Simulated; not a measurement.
Wanted: the native input for a run.

| Quantity | Value |
| --- | --- |
| Task | single point |
| Functional | PBE0 |
| Potentials or basis | built-in PAW |
| Cutoff | 420 eV (not typed: the program's choice for these potentials) |
| k mesh | 5 × 5 × 5 |
| Occupations | fermi-dirac, width 0.05 eV |
| Spin | no spin polarisation |

The system is ZrB.

```xyz
2
Lattice="0.0000 2.3250 2.3250 2.3250 0.0000 2.3250 2.3250 2.3250 0.0000" Properties=species:S:1:pos:R:3 pbc="T T T"
Zr    0.0000    0.0000    0.0000
B     2.3250    2.3250    2.3250
```

These files were run (other wordings do the same):

input

```
crystal:
  lattice:
    - [0.0, 2.325, 2.325]
    - [2.325, 0.0, 2.325]
    - [2.325, 2.325, 0.0]
  atoms:
    - { symbol: Zr, position: [0.0, 0.0, 0.0] }
    - { symbol: B, position: [0.5, 0.5, 0.5] }
hamiltonian:
  xc: pbe0
  pseudopotentials: { kind: paw }
kpoints:
  mp_grid: { grid: [5, 5, 5] }
scf:
  occupations: { method: fermi_dirac, width: 0.05 }
output:
  forces: true
  stress: true
  eigenvalues: true
```

Results of the run:

```
Pressure               : 34.8 GPa
Band gap on the k mesh : none (metal or under the smearing width)
```

Caveat: the k mesh is coarse (spacing up to 0.47 Å⁻¹), so the values aren't converged, least of all with exact exchange; the pressure on the cell as given is tens of GPa; the PAW data sets come from PBE, with cores solved anew for the run's functional, which leaves a small shift of forces and pressure; the thresholds are loose for stress.

Run time: 12 s on 1 × NVIDIA H100 80GB HBM3 with 2 threads of AMD EPYC 7R13 Processor (Zen 3) (shared host), peak memory 1.5 GiB.
